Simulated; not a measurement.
# Mo: rigid cleavage, part 2 of 3

Aim: for Mo, open the crystal across a (0 1 1) plane.

DFT LDA, scalar-relativistic, plane waves, PAW.

## (8) Changing settings: xc pbe, hubbard.sites [{species: Mo, l: d, u_eff: 2.0}], hubbard.double_counting fll, ecutwfc left out

The COD entry's cell or inner coordinates are ideal or old and differ from later refinements, so a difference from it is no clean test against experiment.

input.yaml reads:

```yaml
crystal:
  lattice:
    - [-1.571, 1.571, -1.571]
    - [-1.571, -1.571, 1.571]
    - [0.0, 8.4053203436, 8.4053203436]
  atoms:
    - { symbol: Mo, position: [0.0, 0.0, 0.6541689995] }
    - { symbol: Mo, position: [0.5, 0.5, 0.0934527142] }
    - { symbol: Mo, position: [0.0, 0.0, 0.2803581427] }
    - { symbol: Mo, position: [0.5, 0.5, 0.4672635711] }
kpoints:
  mp_grid: { grid: [18, 18, 6] }
hamiltonian:
  xc: pbe
  hubbard: { sites: [{ species: Mo, l: d, u_eff: 2.0 }], double_counting: fll }
scf:
  occupations: { method: gaussian, width: 0.15 }
output:
  forces: true
  eigenvalues: true
  stress: true
```

On the command line:

```
$ dft run input.yaml --threads 2 --pin off --max-ram 5120MiB --backend cpu --events-out ev --progress --plain --runs-dir out
```

The log of the run:

```text
Warning: RAYON_NUM_THREADS=2 ignored (pool sized by the plan → 2); use --threads N
Mo: projections on atomic orbitals take those of the free atom [Ar 3d10] 4s2 4p6 4d5 5s1, of charge +0.00 (hamiltonian.pseudopotentials.projection_atoms); the dataset's partial waves leave at most 6.0e-6 of an orbital's norm unspanned inside its sphere
Engine: dft, aarch64-unknown-linux-gnu
Pseudopotentials: kind: paw
Pseudopotential: Mo, paw, valence charge 14, recommended cutoff 420 eV (normal), Mo.paw
Functional definition: PBE
  parameter kappa = 0.804
  parameter beta = 0.06672455060314922
  exchange = pbe_x(kappa = kappa, mu = beta*pi^2/3)
  correlation = pbe_c(beta = beta)
Crystal: 4 atoms, lattice volume = 82.979 Å³
Basis set: ecut = 420 eV, 1653 PW (Γ), exchange–correlation on 40×40×160 points (8 copies of the dense FFT grid, shifted against one another)
Bands: 34, of which v1, the nominal top of the filled ones, is band 28 counted from 1 (27 counted from 0)
Symmetry: 8 space group operations
Space group: Cmme (ITA 67), of the structure as read, at distance tolerance 4.4e-5 Å
k-points: 364 of 1944
Non-local potential: Mo, projectors of the file, l = 0: 3, l = 1: 2, l = 2: 2, l = 3: 1
PAW form: soft (Blöchl's): semilocal exchange-correlation on the pseudo side does not see the compensation charge
PAW one-centre angular grid: Mo, 590 points (default); XC on 64 Gauss nodes
Initial density: superposition of atomic densities (chi_scale 0.1, normalization cell)
Initial wavefunctions: pseudopotential atomic-orbital guess
Functional: x = pbe(κ = 0.804, μ = 0.2195149727645171), c = pbe(β = 0.06672455060314922)
SCF iter   1: F=—  HF=-19814.670592 eV  |F-HF|=—  |Δ(HF+E_count)|=         —  Δρ=9.16e-2  dr2=1.66e1  ethr=3.10e-3  ⟨swp⟩=6.6  Hψ=107004  notcnv=0
automatic band count: the SCF goes on with 40 bands, as 34 were too few: the levels above may hold too much charge
preconditioner: auto → LDOS  [metal: Δε(μ)=0.005 eV  Ē_g=5.747 eV  σ=0.150 eV  W_gap=0.02  n_scr=20 (ndim 8)  ℏωp=20.0 eV  f_vac=0.145  D(μ)=3.44/eV (n_scr^D=30)  β→1.0]
SCF iter   2: F=—  HF=-19811.939930 eV  |F-HF|=—  |Δ(HF+E_count)|=    2.73e0  Δρ=2.75e-2  dr2=8.84e-1  ethr=3.10e-3  ⟨swp⟩=3.0  Hψ=31008  notcnv=0  defer=1060
SCF iter   3: F=—  HF=-19811.899910 eV  |F-HF|=—  |Δ(HF+E_count)|=   4.00e-2  Δρ=8.76e-3  dr2=2.29e-1  ethr=1.58e-3  ⟨swp⟩=2.2  Hψ=21694  notcnv=0  defer=1055
SCF iter   4: F=—  HF=-19811.888485 eV  |F-HF|=—  |Δ(HF+E_count)|=   1.14e-2  Δρ=4.84e-3  dr2=8.66e-2  ethr=4.09e-4  ⟨swp⟩=1.7  Hψ=14750  notcnv=0  defer=1047
SCF iter   5: F=—  HF=-19811.888077 eV  |F-HF|=—  |Δ(HF+E_count)|=   4.08e-4  Δρ=2.94e-3  dr2=4.80e-2  ethr=1.55e-4  ⟨swp⟩=1.1  Hψ=14391  notcnv=0  defer=1050
SCF iter   6: F=—  HF=-19811.886026 eV  |F-HF|=—  |Δ(HF+E_count)|=   2.05e-3  Δρ=7.77e-4  dr2=2.00e-3  ethr=8.56e-5  ⟨swp⟩=1.2  Hψ=13569  notcnv=0  defer=1050
SCF iter   7: F=—  HF=-19811.885861 eV  |F-HF|=—  |Δ(HF+E_count)|=   1.65e-4  Δρ=1.90e-4  dr2=5.13e-5  ethr=3.58e-6  ⟨swp⟩=2.0  Hψ=16774  notcnv=0  defer=1050
SCF iter   8: F=—  HF=-19811.885862 eV  |F-HF|=—  |Δ(HF+E_count)|=   3.03e-7  Δρ=5.17e-5  dr2=1.14e-5  ethr=9.16e-8  ⟨swp⟩=2.0  Hψ=17273  notcnv=0  defer=1050
SCF iter   9: F=—  HF=-19811.885861 eV  |F-HF|=—  |Δ(HF+E_count)|=   2.62e-7  Δρ=1.17e-5  dr2=1.55e-7  ethr=2.03e-8  ⟨swp⟩=1.4  Hψ=13831  notcnv=0  defer=1048
SCF iter  10: F=-19811.885861 eV  HF=-19811.885861 eV  |F-HF|=3.03e-9  |Δ(HF+E_count)|=   8.42e-9  Δρ=3.07e-6  dr2=7.58e-9  ethr=1.79e-10  ⟨swp⟩=12.1  Hψ=69920  notcnv=0
SCF 1 converged in 10 iterations: F = -19811.885861 eV  dr2 = 7.58e-9
SCF converged after 10 iterations
Free energy (F): -19811.885861 eV
Harris-Foulkes:  -19811.885861 eV  (|F-HF|=3.03e-9)
Internal energy: -19811.847195 eV  (E = F + TS)
E sigma→0 (E₀):  -19811.866528 eV
Entropy (-TS):   -0.038667 eV (-9.667 meV/atom)
Fermi energy:    14.893370 eV
--- Per-component energies (eV) ---
  E_band       = -559.477856
  E_kinetic    = 1758.632766
  E_local      = -8863.713960  (includes V_loc(G=0)·N_el)
  E_nonlocal   = 572.910643
  E_hartree    = 3730.823435
  E_xc         = -730.546771
  E_vxc        = -911.375050  (∫ρ·V_xc dr)
  E_hubbard    = 9.733343  (on-site DFT+U / exact-exchange correction)
  E_vhub       = -1.388774  (the Hubbard potential's part of the band-sum identity)
  E_paw        = -12805.330719  (= ΣΔE_a)
  E_vpaw       = -576.192033  (= ΣTr[D̂ρ^β])
  E_aug_tail   = 0.000173  (compensation charges beyond the density's cutoff)
  E_ewald      = -3484.356104
  E_smearing   = -0.038667  (= −TS)
  E_closure    = 0.000000  (closes the sum)
  Σ components = -19811.885861   (vs F -19811.885861, Δ=0.00e0)
--- Forces (eV/Å), atoms counted from 1 ---
  atom   1  Mo    -0.00000000    -0.18993575    -0.18993575
  atom   2  Mo     0.00000000     0.18993575     0.18993575
  atom   3  Mo    -0.00000000    -0.44137995    -0.44137995
  atom   4  Mo     0.00000000     0.44137995     0.44137995
  max |Σ_I F_I| component: 0.00e0 eV/Å
--- Stress (GPa, compression-positive) ---
       -4.528229       0.000000      -0.000000
        0.000000      -4.049641       0.438048
       -0.000000       0.438048      -4.049641
  P = ⅓ Tr σ = -4.2092 GPa (-42.092 kbar)
--- Band table (eV; the first three rows and the last of 364) ---
  k-point 0: bands = ["-46.3750", "-46.2565", "-46.0982", "-46.0836", "-20.9210", "-20.5482", "-20.1069", "-20.0467", "-19.8483", "-19.7607", "-19.6972", "-19.6910", "-19.5972", "-19.5676", "-19.4532", "-19.4532", "8.1430", "9.3475", "9.8152", "10.1096", "11.4718", "12.0624", "12.7284", "13.1700", "13.3008", "13.3684", "13.4535", "13.8590", "15.2772", "15.7190", "15.7299", "16.3054", "16.3619", "16.6386", "16.7358", "16.7604", "16.9469", "17.1334", "17.2222", "17.3764"]
  k-point 1: bands = ["-46.3750", "-46.2565", "-46.0982", "-46.0836", "-20.9209", "-20.5482", "-20.1068", "-20.0467", "-19.8483", "-19.7607", "-19.6972", "-19.6910", "-19.5972", "-19.5676", "-19.4532", "-19.4532", "8.1461", "9.3394", "9.8079", "10.1194", "11.4718", "12.0623", "12.7285", "13.1699", "13.2533", "13.3600", "13.5850", "13.8591", "15.2425", "15.2768", "16.0982", "16.3256", "16.3943", "16.6405", "16.7386", "16.7604", "16.9467", "17.1342", "17.2226", "17.3761"]
  k-point 2: bands = ["-46.3750", "-46.2565", "-46.0982", "-46.0836", "-20.9209", "-20.5482", "-20.1068", "-20.0467", "-19.8483", "-19.7607", "-19.6972", "-19.6910", "-19.5972", "-19.5676", "-19.4532", "-19.4532", "8.1524", "9.3230", "9.7951", "10.1373", "11.4718", "12.0622", "12.7288", "13.1697", "13.2085", "13.3583", "13.8428", "13.8592", "14.7666", "15.2760", "16.2108", "16.3388", "16.5571", "16.6533", "16.7522", "16.7604", "16.9465", "17.1359", "17.2233", "17.3757"]
  k-point 363: bands = ["-46.1175", "-46.0254", "-45.8766", "-45.8700", "-21.0434", "-20.8496", "-20.6141", "-20.5837", "-20.5686", "-20.5165", "-20.3443", "-20.2582", "-20.0794", "-20.0378", "-19.9573", "-19.7277", "9.8688", "9.8905", "9.9982", "10.7269", "10.8238", "11.2578", "11.8413", "13.1273", "13.3899", "15.3897", "15.5183", "15.5262", "15.8856", "16.3856", "17.6875", "17.7043", "17.7185", "18.8125", "19.0916", "19.3778", "19.4854", "20.3242", "22.6585", "22.8787"]
Occupation matrices written to <dir>
```

It took 48 s on 2 threads of Arm Neoverse V1, shared host; peak memory 1.7 GiB.

| run | ending | energy change | pressure (GPa) | gap (eV) | force (eV/Å) | cycles | time |
| --- | --- | --- | --- | --- | --- | --- | --- |
| step 7 | converged | - | -13.6 | 0.00 | 0.83 | 8 | 33 s |
| variant | converged | not comparable | -4.2 | 0.00 | 0.62 | 10 | 48 s |

After a change of functional the difference of the totals has no physical meaning; the pressure goes from -13.6 to -4.2 GPa and the largest force goes from 0.83 to 0.62 eV/Å. The Hubbard U and double counting of the Hubbard term changed too. Cost: 10 SCF cycles against 8, 48 s against 33 s.

## (9) d = 0.50 Å

input.yaml reads:

```yaml
crystal:
  lattice:
    - [-1.571, 1.571, -1.571]
    - [-1.571, -1.571, 1.571]
    - [0.0, 6.6375533906, 6.6375533906]
  atoms:
    - { symbol: Mo, position: [0.0, 0.0, 0.8283925833] }
    - { symbol: Mo, position: [0.5, 0.5, 0.1183417976] }
    - { symbol: Mo, position: [0.0, 0.0, 0.3550253928] }
    - { symbol: Mo, position: [0.5, 0.5, 0.5917089881] }
basis:
  ecutwfc: 420
kpoints:
  mp_grid: { grid: [18, 18, 6] }
hamiltonian:
  xc: lda
scf:
  occupations: { method: gaussian, width: 0.15 }
output:
  forces: true
  stress: true
  eigenvalues: true
```

On the command line:

```
$ dft run input.yaml --threads 2 --pin off --max-ram 5120MiB --backend cpu --events-out ev --progress --plain --runs-dir out
```

The log of the run, shortened:

```text
[...]
SCF converged after 6 iterations
Free energy (F): -19370.725585 eV
[...]
E sigma→0 (E₀):  -19370.707954 eV
Entropy (-TS):   -0.035262 eV (-8.815 meV/atom)
Fermi energy:    19.694963 eV
[...]
--- Forces (eV/Å), atoms counted from 1 ---
  atom   1  Mo     0.00000000     0.88540436     0.88540436
  atom   2  Mo     0.00000000    -0.88540436    -0.88540436
  atom   3  Mo     0.00000000    -0.10330025    -0.10330025
  atom   4  Mo     0.00000000     0.10330025     0.10330025
[...]
--- Stress (GPa, compression-positive) ---
      -13.521635       0.000000      -0.000000
        0.000000     -17.566564      -3.105049
       -0.000000      -3.105049     -17.566564
  P = ⅓ Tr σ = -16.2183 GPa (-162.183 kbar)
--- Band table (eV; the first three rows and the last of 364) ---
[...]
```

Run time: 22 s. Hardware: 2 threads of Arm Neoverse V1, shared host; peak memory 0.82 GiB.

## (10) At d = 2.00 Å

input.yaml reads:

```yaml
crystal:
  lattice:
    - [-1.571, 1.571, -1.571]
    - [-1.571, -1.571, 1.571]
    - [0.0, 7.6982135624, 7.6982135624]
  atoms:
    - { symbol: Mo, position: [0.0, 0.0, 0.7142566201] }
    - { symbol: Mo, position: [0.5, 0.5, 0.10203666] }
    - { symbol: Mo, position: [0.0, 0.0, 0.3061099801] }
    - { symbol: Mo, position: [0.5, 0.5, 0.5101833001] }
basis:
  ecutwfc: 420
kpoints:
  mp_grid: { grid: [18, 18, 6] }
hamiltonian:
  xc: lda
scf:
  occupations: { method: gaussian, width: 0.15 }
output:
  forces: true
  stress: true
  eigenvalues: true
```

On the command line:

```
$ dft run input.yaml --threads 2 --pin off --max-ram 5120MiB --backend cpu --events-out ev --progress --plain --runs-dir out
```

The log of the run, shortened:

```text
[...]
SCF converged after 7 iterations
Free energy (F): -19368.859532 eV
[...]
E sigma→0 (E₀):  -19368.839986 eV
Entropy (-TS):   -0.039093 eV (-9.773 meV/atom)
Fermi energy:    16.395907 eV
[...]
--- Forces (eV/Å), atoms counted from 1 ---
  atom   1  Mo     0.00000000    -0.26716055    -0.26716055
  atom   2  Mo     0.00000000     0.26716055     0.26716055
  atom   3  Mo     0.00000000    -0.37242594    -0.37242594
  atom   4  Mo     0.00000000     0.37242594     0.37242594
[...]
--- Stress (GPa, compression-positive) ---
      -15.559816       0.000000       0.000000
        0.000000     -15.459333       0.133473
        0.000000       0.133473     -15.459333
  P = ⅓ Tr σ = -15.4928 GPa (-154.928 kbar)
--- Band table (eV; the first three rows and the last of 364) ---
[...]
```

Wall time 30 s (2 threads of Arm Neoverse V1, shared host); peak memory 0.9 GiB.

## (11) Variant: mp_grid.shift [0.5, 0.5, 0.5]

Edit input.yaml of step 10 so:

```diff
@@ -13,3 +13,3 @@
 kpoints:
-  mp_grid: { grid: [18, 18, 6] }
+  mp_grid: { grid: [18, 18, 6], shift: [0.5, 0.5, 0.5] }
 hamiltonian:
@@ -20,3 +20,3 @@
   forces: true
+  eigenvalues: true
   stress: true
-  eigenvalues: true
```

On the command line:

```
$ dft run input.yaml --threads 2 --pin off --max-ram 5120MiB --backend cpu --events-out ev --progress --plain --runs-dir out
```

The log of the run, shortened:

```text
Warning: RAYON_NUM_THREADS=2 ignored (pool sized by the plan → 2); use --threads N
[...]
Pseudopotentials: kind: paw
Pseudopotential: Mo, paw, valence charge 14, recommended cutoff 420 eV (normal), Mo.paw
Functional definition: SPW92
[...]
Crystal: 4 atoms, lattice volume = 75.998 Å³
Basis set: ecut = 420 eV, 1495 PW (Γ)
Bands: 34, of which v1, the nominal top of the filled ones, is band 28 counted from 1 (27 counted from 0)
Symmetry: 8 space group operations
[...]
--- Forces (eV/Å), atoms counted from 1 ---
  atom   1  Mo     0.00000000    -0.26190697    -0.26190697
  atom   2  Mo     0.00000000     0.26190697     0.26190697
  atom   3  Mo     0.00000000    -0.37009480    -0.37009480
  atom   4  Mo     0.00000000     0.37009480     0.37009480
[...]
--- Stress (GPa, compression-positive) ---
      -15.650956       0.000000       0.000000
        0.000000     -15.599940       0.318346
        0.000000       0.318346     -15.599940
  P = ⅓ Tr σ = -15.6169 GPa (-156.169 kbar)
--- Band table (eV; the first three rows and the last of 270) ---
[...]
```

Run time: 22 s. Hardware: 2 threads of Arm Neoverse V1, shared host; peak memory 0.74 GiB.

| run | ending | energy change | pressure (GPa) | gap (eV) | force (eV/Å) | cycles | time |
| --- | --- | --- | --- | --- | --- | --- | --- |
| step 10 | converged | 0 | -15.5 | 0.00 | 0.53 | 7 | 30 s |
| variant | converged | -2.2 meV/atom | -15.6 | 0.00 | 0.52 | 7 | 22 s |

Changing the k-point mesh moves the energy by -2.2 meV/atom. Sampling errors of the energy have no fixed sign.

## (12) d = 6.00 Å

input.yaml reads:

```yaml
crystal:
  lattice:
    - [-1.571, 1.571, -1.571]
    - [-1.571, -1.571, 1.571]
    - [0.0, 10.5266406871, 10.5266406871]
  atoms:
    - { symbol: Mo, position: [0.0, 0.0, 0.5223413778] }
    - { symbol: Mo, position: [0.5, 0.5, 0.0746201968] }
    - { symbol: Mo, position: [0.0, 0.0, 0.2238605905] }
    - { symbol: Mo, position: [0.5, 0.5, 0.3731009841] }
basis:
  ecutwfc: 420
kpoints:
  mp_grid: { grid: [18, 18, 6] }
hamiltonian:
  xc: lda
scf:
  occupations: { method: gaussian, width: 0.15 }
output:
  forces: true
  stress: true
  eigenvalues: true
```

On the command line:

```
$ dft run input.yaml --threads 2 --pin off --max-ram 5120MiB --backend cpu --events-out ev --progress --plain --runs-dir out
```

The log of the run, shortened:

```text
Warning: RAYON_NUM_THREADS=2 ignored (pool sized by the plan → 2); use --threads N
[...]
Pseudopotentials: kind: paw
Pseudopotential: Mo, paw, valence charge 14, recommended cutoff 420 eV (normal), Mo.paw
Functional definition: SPW92
[...]
Crystal: 4 atoms, lattice volume = 103.921 Å³
Basis set: ecut = 420 eV, 2063 PW (Γ)
Bands: 34, of which v1, the nominal top of the filled ones, is band 28 counted from 1 (27 counted from 0)
Symmetry: 8 space group operations
[...]
--- Forces (eV/Å), atoms counted from 1 ---
  atom   1  Mo     0.00000000    -0.70044677    -0.70044677
  atom   2  Mo     0.00000000     0.70044677     0.70044677
  atom   3  Mo     0.00000000    -0.41715061    -0.41715061
  atom   4  Mo     0.00000000     0.41715061     0.41715061
[...]
--- Stress (GPa, compression-positive) ---
      -11.856204       0.000000      -0.000000
        0.000000      -9.989186       1.805011
       -0.000000       1.805011      -9.989186
  P = ⅓ Tr σ = -10.6115 GPa (-106.115 kbar)
--- Band table (eV; the first three rows and the last of 364) ---
[...]
```

Run time: 36 s. Hardware: 2 threads of Arm Neoverse V1, shared host; peak memory 0.98 GiB.

## (13) At d = -0.30 Å

input.yaml reads:

```yaml
crystal:
  lattice:
    - [-1.571, 1.571, -1.571]
    - [-1.571, -1.571, 1.571]
    - [0.0, 6.0718679656, 6.0718679656]
  atoms:
    - { symbol: Mo, position: [0.0, 0.0, 0.9055697573] }
    - { symbol: Mo, position: [0.5, 0.5, 0.1293671082] }
    - { symbol: Mo, position: [0.0, 0.0, 0.3881013246] }
    - { symbol: Mo, position: [0.5, 0.5, 0.6468355409] }
basis:
  ecutwfc: 420
kpoints:
  mp_grid: { grid: [18, 18, 6] }
hamiltonian:
  xc: lda
scf:
  occupations: { method: gaussian, width: 0.15 }
output:
  forces: true
  stress: true
  eigenvalues: true
```

On the command line:

```
$ dft run input.yaml --threads 2 --pin off --max-ram 5120MiB --backend cpu --events-out ev --progress --plain --runs-dir out
```

The log of the run, shortened:

```text
Warning: RAYON_NUM_THREADS=2 ignored (pool sized by the plan → 2); use --threads N
[...]
Pseudopotentials: kind: paw
Pseudopotential: Mo, paw, valence charge 14, recommended cutoff 420 eV (normal), Mo.paw
Functional definition: SPW92
[...]
Crystal: 4 atoms, lattice volume = 59.942 Å³
Basis set: ecut = 420 eV, 1183 PW (Γ)
Bands: 34, of which v1, the nominal top of the filled ones, is band 28 counted from 1 (27 counted from 0)
Symmetry: 8 space group operations
[...]
--- Forces (eV/Å), atoms counted from 1 ---
  atom   1  Mo     0.00000000    -1.97664862    -1.97664862
  atom   2  Mo     0.00000000     1.97664862     1.97664862
  atom   3  Mo     0.00000000     0.10359745     0.10359745
  atom   4  Mo     0.00000000    -0.10359745    -0.10359745
[...]
--- Stress (GPa, compression-positive) ---
       -0.104106       0.000000      -0.000000
        0.000000       6.183482       4.072483
       -0.000000       4.072483       6.183482
  P = ⅓ Tr σ = 4.0876 GPa (40.876 kbar)
--- Band table (eV; the first three rows and the last of 364) ---
[...]
```

It took 15 s on 2 threads of Arm Neoverse V1, shared host; peak memory 0.7 GiB.

## (14) d = 0.25 Å

input.yaml reads:

```yaml
crystal:
  lattice:
    - [-1.571, 1.571, -1.571]
    - [-1.571, -1.571, 1.571]
    - [0.0, 6.4607766953, 6.4607766953]
  atoms:
    - { symbol: Mo, position: [0.0, 0.0, 0.8510586667] }
    - { symbol: Mo, position: [0.5, 0.5, 0.1215798095] }
    - { symbol: Mo, position: [0.0, 0.0, 0.3647394286] }
    - { symbol: Mo, position: [0.5, 0.5, 0.6078990476] }
basis:
  ecutwfc: 420
kpoints:
  mp_grid: { grid: [18, 18, 6] }
hamiltonian:
  xc: lda
scf:
  occupations: { method: gaussian, width: 0.15 }
output:
  forces: true
  stress: true
  eigenvalues: true
```

On the command line:

```
$ dft run input.yaml --threads 2 --pin off --max-ram 5120MiB --backend cpu --events-out ev --progress --plain --runs-dir out
```

The log of the run, shortened:

```text
[...]
SCF converged after 6 iterations
Free energy (F): -19371.150946 eV
[...]
E sigma→0 (E₀):  -19371.135266 eV
Entropy (-TS):   -0.031361 eV (-7.840 meV/atom)
Fermi energy:    20.346788 eV
[...]
--- Forces (eV/Å), atoms counted from 1 ---
  atom   1  Mo     0.00000000     0.71235628     0.71235628
  atom   2  Mo     0.00000000    -0.71235628    -0.71235628
  atom   3  Mo     0.00000000    -0.04792546    -0.04792546
  atom   4  Mo     0.00000000     0.04792546     0.04792546
[...]
--- Stress (GPa, compression-positive) ---
      -11.425139       0.000000      -0.000000
        0.000000     -14.500497      -2.334514
       -0.000000      -2.334514     -14.500497
  P = ⅓ Tr σ = -13.4754 GPa (-134.754 kbar)
--- Band table (eV; the first three rows and the last of 364) ---
[...]
```

Wall time 22 s (2 threads of Arm Neoverse V1, shared host); peak memory 0.81 GiB.

## (15) Changing settings: ecutwfc 40.4 Ry

Edit input.yaml of step 14 so:

```diff
@@ -11,3 +11,3 @@
 basis:
-  ecutwfc: 420
+  ecutwfc: "40.4 Ry"
 kpoints:
@@ -20,3 +20,3 @@
   forces: true
+  eigenvalues: true
   stress: true
-  eigenvalues: true
```

On the command line:

```
$ dft run input.yaml --threads 2 --pin off --max-ram 5120MiB --backend cpu --events-out ev --progress --plain --runs-dir out
```

The log of the run, shortened:

```text
Warning: RAYON_NUM_THREADS=2 ignored (pool sized by the plan → 2); use --threads N
[...]
Pseudopotentials: kind: paw
Pseudopotential: Mo, paw, valence charge 14, recommended cutoff 420 eV (normal), Mo.paw
Functional definition: SPW92
[...]
Crystal: 4 atoms, lattice volume = 63.782 Å³
Basis set: ecut = 549.6700021689576 eV, 1849 PW (Γ)
Bands: 34, of which v1, the nominal top of the filled ones, is band 28 counted from 1 (27 counted from 0)
Symmetry: 8 space group operations
[...]
--- Forces (eV/Å), atoms counted from 1 ---
  atom   1  Mo     0.00000000     0.71233762     0.71233762
  atom   2  Mo     0.00000000    -0.71233762    -0.71233762
  atom   3  Mo     0.00000000    -0.04792570    -0.04792570
  atom   4  Mo     0.00000000     0.04792570     0.04792570
[...]
--- Stress (GPa, compression-positive) ---
      -11.426675       0.000000      -0.000000
        0.000000     -14.502090      -2.334497
       -0.000000      -2.334497     -14.502090
  P = ⅓ Tr σ = -13.4770 GPa (-134.770 kbar)
--- Band table (eV; the first three rows and the last of 364) ---
[...]
```

Run time: 29 s. Hardware: 2 threads of Arm Neoverse V1, shared host; peak memory 1.1 GiB.

| run | ending | energy change | pressure (GPa) | gap (eV) | force (eV/Å) | cycles | time |
| --- | --- | --- | --- | --- | --- | --- | --- |
| step 14 | converged | 0 | -13.5 | 0.00 | 1.01 | 6 | 22 s |
| variant | converged | -0.2 meV/atom | -13.5 | 0.00 | 1.01 | 6 | 29 s |

Changing the cutoff leaves the energy as it was (-0.2 meV/atom).

## (16) d = 1.50 Å

input.yaml reads:

```yaml
crystal:
  lattice:
    - [-1.571, 1.571, -1.571]
    - [-1.571, -1.571, 1.571]
    - [0.0, 7.3446601718, 7.3446601718]
  atoms:
    - { symbol: Mo, position: [0.0, 0.0, 0.7486391298] }
    - { symbol: Mo, position: [0.5, 0.5, 0.1069484471] }
    - { symbol: Mo, position: [0.0, 0.0, 0.3208453414] }
    - { symbol: Mo, position: [0.5, 0.5, 0.5347422356] }
basis:
  ecutwfc: 420
kpoints:
  mp_grid: { grid: [18, 18, 6] }
hamiltonian:
  xc: lda
scf:
  occupations: { method: gaussian, width: 0.15 }
output:
  forces: true
  stress: true
  eigenvalues: true
```

On the command line:

```
$ dft run input.yaml --threads 2 --pin off --max-ram 5120MiB --backend cpu --events-out ev --progress --plain --runs-dir out
```

The log of the run, shortened:

```text
[...]
SCF converged after 7 iterations
Free energy (F): -19369.230387 eV
[...]
E sigma→0 (E₀):  -19369.211272 eV
Entropy (-TS):   -0.038230 eV (-9.558 meV/atom)
Fermi energy:    17.388807 eV
[...]
--- Forces (eV/Å), atoms counted from 1 ---
  atom   1  Mo     0.00000000     0.08152391     0.08152391
  atom   2  Mo     0.00000000    -0.08152391    -0.08152391
  atom   3  Mo     0.00000000    -0.31566266    -0.31566266
  atom   4  Mo     0.00000000     0.31566266     0.31566266
[...]
--- Stress (GPa, compression-positive) ---
      -15.754945       0.000000      -0.000000
        0.000000     -17.166342      -1.221448
       -0.000000      -1.221448     -17.166342
  P = ⅓ Tr σ = -16.6959 GPa (-166.959 kbar)
--- Band table (eV; the first three rows and the last of 364) ---
[...]
```

It took 27 s on 2 threads of Arm Neoverse V1, shared host; peak memory 0.86 GiB.

[end of part 2 of 3]
